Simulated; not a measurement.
# TaAs (TaAs, measured cell): relaxing the atoms and phonons

The task, for TaAs (TaAs, measured cell): 2 runs in a chain (relaxing the atoms and phonons).

Method: DFT PBE, scalar-relativistic, plane waves, PAW.

**Experimental background.**

X-ray diffraction gives the conventional cell, which holds four formula units. Synchrotron powder data on ground transport-grown crystals give a = 3.43752 Å and c = 11.64762 Å at 300 K, and 3.43349 and 11.63299 Å at 80 K [2]. At room temperature, a sintered polycrystal containing 2.1% TaAs₂ and a little Ta₂O₅ gave a = 3.43653(1) Å and c = 11.6460(1) Å [3]. A crystal with stacking faults and refined composition Ta₀.₉₂As gave 3.43646(7) and 11.6417(3) Å [1]. The room-temperature spread, about 0.001 Å in a and 0.006 Å in c, exceeds the quoted uncertainties; composition and calibration may both contribute. Cooling from 300 to 80 K shortens each axis by about 0.1%. A static lattice should be slightly smaller still, because zero-point motion also expands the cell.

Nuclear quadrupole resonance of ¹⁸¹Ta in powdered crystals at 4.2 K gives ν_Q = 20.249 MHz, defined as 3e²qQ/[2I(2I−1)h] with I = 7/2, and an asymmetry parameter of 0.558 [2]. Comparing ν_Q with a computed field gradient also requires the nuclear quadrupole moment.

Polarized Raman scattering on single crystals at room temperature places A₁ at 251.9 cm⁻¹ and the two B₁ modes at 171.7 and 259.2 cm⁻¹ [6]. Peaks at 125.6 and 232.6 cm⁻¹ were identified as E modes by matching them to calculated frequencies, and one at 260.9 cm⁻¹ was tentatively assigned to the third E mode [6]. These E assignments are therefore not fully independent of theory.

Far-infrared reflectivity from an as-grown (107) facet shows the A₁ phonon near 253 cm⁻¹ [10, 11], close to its Raman position. The same work reports a temperature-tunable Fano resonance, which it attributes to strong coupling between phonons and Weyl fermions [10, 11].

Spectroscopic ellipsometry was fitted with Lorentz oscillators. Weak ones are centred at 1.8, 3.7, 4.1 and 5.7 eV for E ⊥ c, and at 2.2 and 2.8 eV for E ∥ c [9]. With widths of 0.2 to 1.0 eV and much stronger oscillators at lower energy, these centres are doubtful as individual transition energies; the full dielectric function is the better comparison.

Quantum oscillations probe the small Fermi pockets. Shubnikov–de Haas data at 1.8 K, with the field perpendicular to the current, show frequencies of 6 and 16 T [4]. For the W1 pocket with the field along c, magnetostriction at 25 mK is matched by a model with a frequency of 7.2 T, in agreement with an earlier 7.0 ± 0.5 T quoted there [5].

In magneto-infrared reflectance, four Landau-level onsets give an average separation of 8.3 ± 0.9 meV between the W2 Weyl points and the higher-lying Fermi energy [8]. This energy and the pocket frequencies depend on each crystal's doping, so a calculation for the stoichiometric crystal may need a shifted Fermi level.

Pulse-echo ultrasound gives a rough velocity of 2.8 km/s for the transverse wave travelling along [110] and polarized along [001] [12].

Magnetometry finds crystals diamagnetic before proton irradiation, with departures from pure diamagnetism afterwards [7].

Sources

[1] "Coexistence of Weyl Physics and Planar Defects in Semimetals TaP and TaAs" (2016, arXiv:1606.05178)
[2] "Comparative $^{181}$Ta-NQR Study of Weyl Monopnictides TaAs and TaP: Relevance of Weyl Fermion Excitations" (2023, arXiv:2307.16009)
[3] "Properties of Binary Transition-Metal Arsenides (TAs)" (2012, arXiv:1205.3947)
[4] "Observation of the chiral anomaly induced negative magneto-resistance in 3D Weyl semi-metal TaAs" (2015, arXiv:1503.01304)
[5] "Detection of relativistic fermions in Weyl semimetal TaAs by magnetostriction measurements" (2021, arXiv:2106.06062)
[6] "Raman study of lattice dynamics in Weyl semimetal TaAs" (2015, arXiv:1506.04509)
[7] "Towards diluted magnetism in TaAs" (2017, arXiv:1709.04605)
[8] "Weyl Fermion magneto-electrodynamics and ultralow field quantum limit in TaAs" (2022, doi:10.1126/sciadv.abj1076)
[9] "Comprehensive Anisotropic Linear Optical Properties of Weyl Semimetals, TaAs and NbAs" (2020, arXiv:2011.09036)
[10] "Temperature-tunable Fano resonance induced by strong coupling between Weyl fermions and phonons in TaAs" (2016, arXiv:1608.08160)
[11] "Temperature-tunable Fano resonance induced by strong coupling between Weyl fermions and phonons in TaAs" (2017, doi:10.1038/ncomms14933)
[12] "Field-angle dependence of sound velocity in the Weyl semimetal TaAs" (2019, arXiv:1909.04270)

Compared below:

“Raman study of lattice dynamics in Weyl semimetal TaAs”, 2015, arxiv:1506.04509 reports, for a bulk crystal of TaAs at 300 K: Raman line 251.9 cm⁻¹.

The runs below are set against these values where they give the same quantity.

**1. Starting point**

The structure is tetragonal, space group I4_1md (No. 109). Conventional cell: a = 3.436 Å, b = 3.436 Å, c = 11.642 Å, α = 90.00°, β = 90.00°, γ = 90.00°. Ta (site symmetry 2mm) has 6 As at 2.60 to 2.61 Å in its first shell of neighbours. As (site symmetry 2mm) has 6 Ta at 2.60 to 2.61 Å in its first shell of neighbours.

As a file:

```xyz
4
Lattice="-1.7182 1.7182 5.8209 1.7182 -1.7182 5.8209 1.7182 1.7182 -5.8209" Properties=species:S:1:pos:R:3 pbc="T T T"
Ta    0.0000    0.0000    0.0000
Ta    0.0000    1.7182    2.9104
As    0.0000    0.0000    4.8581
As    0.0000    1.7182    7.7685
```

**2. Relaxing the atoms: TaAs (TaAs, measured cell), no spin**

Contents of input.yaml:

```yaml
crystal:
  lattice:
    - [-1.71823, 1.71823, 5.82085]
    - [1.71823, -1.71823, 5.82085]
    - [1.71823, 1.71823, -5.82085]
  atoms:
    - { symbol: Ta, position: [0.0, 0.0, 0.0] }
    - { symbol: Ta, position: [0.75, 0.25, 0.5] }
    - { symbol: As, position: [0.4173, 0.4173, 0.0] }
    - { symbol: As, position: [1.1673, 0.6673, 0.5] }
scf:
  occupations: { method: gaussian, width: 0.02 }
output:
  forces: true
  stress: true
  eigenvalues: true
  write_density: true
  write_potential: true
  elf: true
  volumetric_format: npy
hamiltonian:
  xc: pbe
basis:
  ecutwfc: 460
kpoints:
  mp_grid: { grid: [12, 12, 12] }
relax:
  f_tol: 0.001
  max_steps: 60
```

Command:

```sh
dft run input.yaml --threads 8 --pin off --max-ram 24576MiB --backend cpu --events-out ev --progress --plain --runs-dir out
```

What it wrote:

```text
Warning: output.stress: scf.convergence.dr2_threshold = 1e-9 eV (the default of a walk held to its f_tol) is looser than the 4e-10 eV advised for a printed stress (1e-10 eV for each atom of the cell: 4). What an SCF threshold leaves in a stress goes as its square root, and in the free energy as the threshold itself, and one threshold admits the most on a small cell: of the crystals measured, under no hybrid functional and no lock of the moments, on runs that ended without the residual-converged pass, on stresses that held no estimate of that error, the worst erred by over 100 MPa in a component at 1e-7 eV an atom and by under 5 at 1e-10. Every solve of this run answers to scf.convergence.dr2_threshold, and the tensor of one is reported: a single SCF on the reported geometry and on this run's grids (its basis.xc_grid and basis.ecutrho_ratio typed), with scf.convergence.dr2_threshold at 4e-10 eV or tighter, prints it and tightens no other solve. Else set scf.convergence.dr2_threshold to 4e-10 eV or tighter. The threshold is an SCF's pass mark: one that does not reach it within its budget of iterations ends unconverged, or closes short of it on a stop that the run arms, and scf.convergence.dr2_threshold's page says what that costs each kind of run
Warning: RAYON_NUM_THREADS=8 ignored (pool sized by the plan → 8); use --threads N
basis.fft_grid_basis auto: the FFT boxes are laid along the combinations [[1, -1, 0], [0, 1, 0], [1, 0, 1]] of the cell's own vectors, 4.860, 6.308 and 3.436 Å long. The dense box has 36×45×25 points. Along the cell's own vectors, as sized, it would have 45×45×45, 2.25 times as many. Of the 8 symmetry operations that the crystal satisfies within crystal.symmetry.tolerance (time reversal apart; of a slab, those that keep its plane) the dense box along the cell's own vectors carries 8, and the one as laid loses 7 of those. basis.fft_grid_basis: typed keeps the cell's own vectors: state it where this run's energies or levels are differenced outside the engine with another run's, or held beside a run that keeps those vectors. Those combinations have planes normal to reciprocal vector 3, as the cell's own vectors have. Each planar average written beside output.write_density, output.write_potential has a row for each plane of the box: 25. The volumetric files lie along those combinations, not along the cell's own vectors: a cube or XSF file states them, and fields.json those of NumPy files.
Engine: dft, x86_64-unknown-linux-gnu
Pseudopotentials: kind: paw
Pseudopotential: Ta, paw, valence charge 13, recommended cutoff 420 eV (normal), Ta.paw
Pseudopotential: As, paw, valence charge 15, recommended cutoff 420 eV (normal), As.paw
Functional definition: PBE
  parameter kappa = 0.804
  parameter beta = 0.06672455060314922
  exchange = pbe_x(kappa = kappa, mu = beta*pi^2/3)
  correlation = pbe_c(beta = beta)
Crystal: 4 atoms, lattice volume = 68.740 Å³
Basis set: ecut = 460 eV, 1521 PW (Γ), FFT grids on a1−a2, a2, a1+a3, exchange–correlation on 72×90×50 points (8 copies of the dense FFT grid, shifted against one another)
Bands: 34, of which v1, the nominal top of the filled ones, is band 28 counted from 1 (27 counted from 0)
Symmetry: 8 space group operations
Space group: I41md (ITA 109), of the structure as read, at distance tolerance 4.1e-5 Å
k-points: 163 of 1728 (time reversal used)
Non-local potential: Ta, projectors of the file, l = 0: 3, l = 1: 2, l = 2: 2, l = 3: 1
Non-local potential: As, projectors of the file, l = 0: 2, l = 1: 2, l = 2: 3, l = 3: 1
PAW form: soft (Blöchl's): semilocal exchange-correlation on the pseudo side does not see the compensation charge
PAW one-centre angular grid: Ta, 590 points (default); XC on 64 Gauss nodes
PAW one-centre angular grid: As, 590 points (default); XC on 64 Gauss nodes
Initial density: superposition of atomic densities (neutral atoms: chi_scale 0, normalization atom), corrected by the library's trained network
Initial wavefunctions: pseudopotential atomic-orbital guess
Functional: x = pbe(κ = 0.804, μ = 0.2195149727645171), c = pbe(β = 0.06672455060314922)
SCF iter   1: F=—  HF=-29578.936156 eV  |F-HF|=—  |Δ(HF+E_count)|=         —  Δρ=7.45e-3  dr2=3.30e-2  ethr=1.77e-3  ⟨swp⟩=6.0  Hψ=22477  notcnv=0
preconditioner: auto → Resta (q_TF=auto, 2.637 Å⁻¹)  ε∞=7.9  [insulator: Δε(μ)=0.028 eV  Ē_g=7.617 eV  σ=0.020 eV  W_gap=0.63  n_scr=24 (ndim 8)  ℏωp=20.0 eV  f_vac=0.000  D(μ)=0.61/eV (n_scr^D=2)  ε∞_Penn≈7.9]
SCF iter   2: F=—  HF=-29578.933271 eV  |F-HF|=—  |Δ(HF+E_count)|=   2.88e-3  Δρ=4.20e-3  dr2=9.39e-3  ethr=5.89e-5  ⟨swp⟩=2.0  Hψ=7576  notcnv=0  defer=243
SCF iter   3: F=—  HF=-29578.933026 eV  |F-HF|=—  |Δ(HF+E_count)|=   2.45e-4  Δρ=6.41e-4  dr2=2.20e-4  ethr=1.68e-5  ⟨swp⟩=2.9  Hψ=10095  notcnv=0  defer=243
SCF iter   4: F=—  HF=-29578.932883 eV  |F-HF|=—  |Δ(HF+E_count)|=   1.43e-4  Δρ=2.69e-4  dr2=4.03e-5  ethr=3.93e-7  ⟨swp⟩=2.0  Hψ=9537  notcnv=0  defer=243
SCF iter   5: F=—  HF=-29578.932887 eV  |F-HF|=—  |Δ(HF+E_count)|=   3.28e-6  Δρ=4.39e-5  dr2=1.44e-6  ethr=7.20e-8  ⟨swp⟩=2.0  Hψ=6477  notcnv=0  defer=243
SCF iter   6: F=-29578.932887 eV  HF=-29578.932887 eV  |F-HF|=4.30e-9  |Δ(HF+E_count)|=   1.17e-7  Δρ=8.59e-6  dr2=4.58e-8  ethr=1.79e-10  ⟨swp⟩=11.1  Hψ=41178  notcnv=0
SCF 1 converged in 6 iterations: F = -29578.932887 eV  dr2 = 4.58e-8
relax step   1: F+E_penalty+E_count = -29578.93288655 eV  Δ(F+E_penalty+E_count) = +0.000e0 eV  max|allowed force component| = 8.074e-2 eV/Å  Δτ_max = 0.0000 Å  (6 SCF iters, dr2 threshold 1.00e-7 eV, accepted)
[... 14 lines left out ...]
relax step   2: F+E_penalty+E_count = -29578.93321216 eV  Δ(F+E_penalty+E_count) = -3.256e-4 eV  max|allowed force component| = 4.996e-2 eV/Å  Δτ_max = 0.0054 Å  (6 SCF iters, dr2 threshold 4.07e-7 eV, accepted)
[... 11 lines left out ...]
relax step   3: F+E_penalty+E_count = -29578.93341788 eV  Δ(F+E_penalty+E_count) = -2.057e-4 eV  max|allowed force component| = 2.108e-4 eV/Å  Δτ_max = 0.0021 Å  (6 SCF iters, dr2 threshold 1.56e-7 eV, accepted)
[... 12 lines left out ...]
relax step   4: F+E_penalty+E_count = -29578.93341788 eV  Δ(F+E_penalty+E_count) = +1.091e-11 eV  max|allowed force component| = 2.108e-4 eV/Å  Δτ_max = 0.0000 Å  (6 SCF iters, accepted)
SCF converged after 6 iterations
Free energy (F): -29578.933418 eV
Harris-Foulkes:  -29578.933418 eV  (|F-HF|=1.46e-11)
Internal energy: -29578.933306 eV  (E = F + TS)
E sigma→0 (E₀):  -29578.933362 eV
Entropy (-TS):   -0.000112 eV (-0.028 meV/atom)
Fermi energy:    17.315107 eV
--- Per-component energies (eV) ---
  E_band       = -539.038441
  E_kinetic    = 944.961383
  E_local      = -4009.011558  (includes V_loc(G=0)·N_el)
  E_nonlocal   = -1310.833639
  E_hartree    = 2086.727774
  E_xc         = -598.892341
  E_vxc        = -571.654635  (∫ρ·V_xc dr)
  E_paw        = -20466.096847  (= ΣΔE_a)
  E_vpaw       = 234.044267  (= ΣTr[D̂ρ^β])
  E_aug_tail   = 0.000194  (compensation charges beyond the density's cutoff)
  E_ewald      = -6225.788272
  E_smearing   = -0.000112  (= −TS)
  E_closure    = 0.000000  (closes the sum)
  Σ components = -29578.933418   (vs F -29578.933418, Δ=0.00e0)
--- Forces (eV/Å), atoms counted from 1 ---
  atom   1  Ta    -0.00000000     0.00000000    -0.00021081
  atom   2  Ta     0.00000000     0.00000000    -0.00021081
  atom   3  As    -0.00000000    -0.00000000     0.00021081
  atom   4  As     0.00000000     0.00000000     0.00021081
  max |Σ_I F_I| component: 3.58e-9 eV/Å
--- Stress (GPa, compression-positive) ---
        4.493375       0.000000      -0.000000
        0.000000       4.493375       0.000000
       -0.000000      -0.000000       4.040849
  P = ⅓ Tr σ = 4.3425 GPa (43.425 kbar)
--- Band table (eV; the first three rows and the last of 163) ---
  k-point 0: bands = ["-50.9909", "-50.9797", "-18.4733", "-18.4733", "-18.4413", "-18.4380", "-18.4254", "-18.4237", "-18.4237", "-18.4235", "-18.4211", "-18.4117", "-17.6029", "-17.5305", "-17.5305", "-17.4043", "-17.4043", "-17.3398", "3.2098", "5.7747", "10.2737", "14.1478", "14.7924", "14.7924", "14.9185", "15.3445", "15.6415", "15.6415", "18.2052", "18.8959", "19.6909", "20.4172", "20.4172", "20.7300"]
[... 3 lines left out ...]
--- Relaxed structure (4 steps of the walk, 4 accepted, 0 SCFs on fresh bases) ---
  F+E_penalty+E_count = -29578.93341788 eV   max|allowed force component| = 2.108e-4 eV/Å
  atoms:
    - { symbol: Ta, position: [-0.0002822642326003661, -0.0002822642326003661, 1.751375274616935e-34] }
    - { symbol: Ta, position: [0.7497177357673996, 0.2497177357673997, 0.5] }
    - { symbol: As, position: [0.4175822642326004, 0.4175822642326004, 3.012365472341128e-34] }
    - { symbol: As, position: [1.1675822642326004, 0.6675822642326005, 0.5] }
```

It took 26 s on 8 threads of AMD EPYC 7R13 (Zen 3), shared host; peak memory 0.75 GiB.

The steps of the relaxation:

```csv
step,energy from step 1 (eV/cell),largest force component (eV/Å)
1,0.0000,0.0807
2,-0.0003,0.0500
3,-0.0005,0.0002
4,-0.0005,0.0002
```

Step 1 is the start.

The maps below are laid out on this run's own conventional cell (a, b, c = 3.436, 3.436, 11.642 Å).

Density in a lattice plane of the grid's cell (edges 3.44 and 11.64 Å, at 0.000 of the third edge), which holds Ta and As.

Ten even steps from ' ' (0.07 e/Å³) to '@' (25.16 e/Å³):
```
..              
                
                
        ..      
      ......    
        ..      
                
                
                
                
==..          ..
@@::          --
                
                
                
      ..==..    
      --@@--    
                
..              
....          ..
```
Columns run along the first of these edges and rows up along the second, over one cell in 8 and 20 even steps from the bottom left corner. Atoms in the plane (fractional): Ta at (0.00, 1.00), Ta at (0.50, 0.75), As at (0.00, 0.42), As at (0.50, 0.17).

ELF in the same plane.

Ten even steps from ' ' (0.00) to '@' (0.74):
```
@@%%::::--::::%%
::::----------::
####==::..::==##
**----@@@@@@----
++::**##  ##**::
==::--@@@@@@::::
::::::::::::::::
  ..--**##**--..
..::--++**++--::
##%%%%**++**%%##
::**@@##==##@@**
::==##++::++##==
%%%%**::  ::**%%
%%**--......--**
==++**######**++
--**%%++::++%%**
--**%%==::==%%**
..::##@@%%@@##::
@@%%--++%%++--%%
  ##**::==::**##
```
Columns run along the first of these edges and rows up along the second, over one cell in 8 and 20 even steps from the bottom left corner. Atoms in the plane (fractional): Ta at (0.00, 1.00), Ta at (0.50, 0.75), As at (0.00, 0.42), As at (0.50, 0.17).

Both are smooth fields of the valence electrons: close to the nuclei they are not physical.

The highest ELF values outside the cores: 0.71 beside As, off the lines to its neighbours, 1.1 Å from As; 0.59 between the atoms, 1.9 Å from Ta.

(Continued in part 2 of 2.)
